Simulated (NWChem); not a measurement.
**SnS (SMILES [S][Sn]): SVWN5/def2-SVP (density fitting, core potential)**

Wanted: a structure relaxation of SnS. 

The calculation is run with NWChem 7.3.0.

**The experiment to reproduce.**

From Huber and Herzberg, Constants of Diatomic Molecules, for the gas: bond length 2.20903 Å.

The results are compared with them further down.

## Step 1: Starting point

SnS has 2 atoms, charge 0, and is taken as a singlet. As SMILES, `[S][Sn]`. The bond length is the measured one. The run starts from this shape.

Bond lengths: S1–Sn2 2.209 Å.

## Step 2: A structure relaxation at SVWN5/def2-SVP (density fitting, core potential)

File ssn.nw:

```
start ssn
memory total 2200 mb
charge 0

geometry units angstrom
   S      0.000000     0.000000     0.000000
   Sn     0.000000     0.000000     2.209026
end

basis spherical bse
   S library def2-SVP
   Sn library def2-SVP
end

ecp bse
   Sn library def2-SVP
end

basis "cd basis" spherical
   S library "dgauss a1 dft coulomb fitting"
   Sn library "dgauss a1 dft coulomb fitting"
end

dft
   xc slater vwn_5
   grid fine
   convergence energy 1e-08
   iterations 100
   mulliken
   print low
end

driver
   tight
   maxiter 40
end

task dft optimize
```

The run is started by

```bash
$ nwchem ssn.nw > ssn.out
```

The program printed:

```text
[...]
 Group name             C4v
[...]
 d= 0,ls=0.0,diis     1   -610.8263022828 -6.95D+02  7.10D-02  5.05D-01     0.2
[...]
         Total DFT energy =     -610.923785016785
[...]
@    0    -610.92378502  0.0D+00  0.01548  0.01548  0.00000  0.00000      0.4
[...]
         Total DFT energy =     -610.924118774125
[...]
@    1    -610.92429271 -5.1D-04  0.00073  0.00073  0.01846  0.03197      0.7
[...]
@    3    -610.92429396 -2.7D-09  0.00011  0.00011  0.00007  0.00012      1.1
[...]
         Total DFT energy =     -610.924293964153
[...]
         Total DFT energy =   -610.924293964153
[...]
@    4    -610.92429396 -1.3D-09  0.00004  0.00004  0.00005  0.00008      1.2
[...]
 d= 0,ls=0.0,diis     2   -610.9242939648  2.15D-11  1.68D-06  4.14D-10     1.3
         Total DFT energy =     -610.924293964795
      One electron energy =    -1091.808795840440
           Coulomb energy =      439.896570094068
    Exchange-Corr. energy =      -41.997817674516
 Nuclear repulsion energy =       82.985749456092
[...]
      Total Density - Mulliken Population Analysis
     ---------------------------------------------
    Atom       Charge   Shell Charges
 -----------   ------   -------------------------------------------------------
    1 S   16    16.28   2.00  1.98  1.29  0.65  5.92  1.78  2.63  0.02
    2 Sn  22    21.72   0.43  1.60  1.38  0.53  2.72  3.28  1.00  0.70  9.70  0.38
[...]
         Total DFT energy =   -610.924293964795
[...]
                         DFT ENERGY GRADIENTS
    atom               coordinates                        gradient
                 x          y          z           x          y          z
   1 S       0.000000   0.000000  -3.196084    0.000000   0.000000   0.000007
   2 Sn      0.000000   0.000000   1.045608    0.000000   0.000000  -0.000007
[...]
@    5    -610.92429396 -6.4D-10  0.00001  0.00001  0.00001  0.00002      1.4
[...]
      Optimization converged
[...]
@    5    -610.92429396 -6.4D-10  0.00001  0.00001  0.00001  0.00002      1.4
[...]
```

Run time: 1.9 s. Hardware: 1 thread of AMD EPYC 9R45 (Zen 5), shared host; peak memory 0.11 GiB.

Steps, from the record of the run:

```
step  energy from the first frame kept (eV)
   0                                 0.0000
   1                                -0.0138
   2                                -0.0138
   3                                -0.0138
   4                                -0.0138
   5                                -0.0138
```

After the run. Bond lengths: S1–Sn2 2.245 Å.

## Step 3: What came out

At SVWN5/def2-SVP (density fitting, core potential):

```
               quantity          value
total energy at the end  -610.92429 Eh
            bond length        2.245 Å
```

What this shows: At the final geometry: Bond lengths: S1–Sn2 2.245 Å. The optimisation took 6 steps and changed the energy by -0.014 eV. The measured bond length is 2.209 Å (Huber and Herzberg, Constants of Diatomic Molecules); the computed value is 0.036 Å (1.6 %) too high.
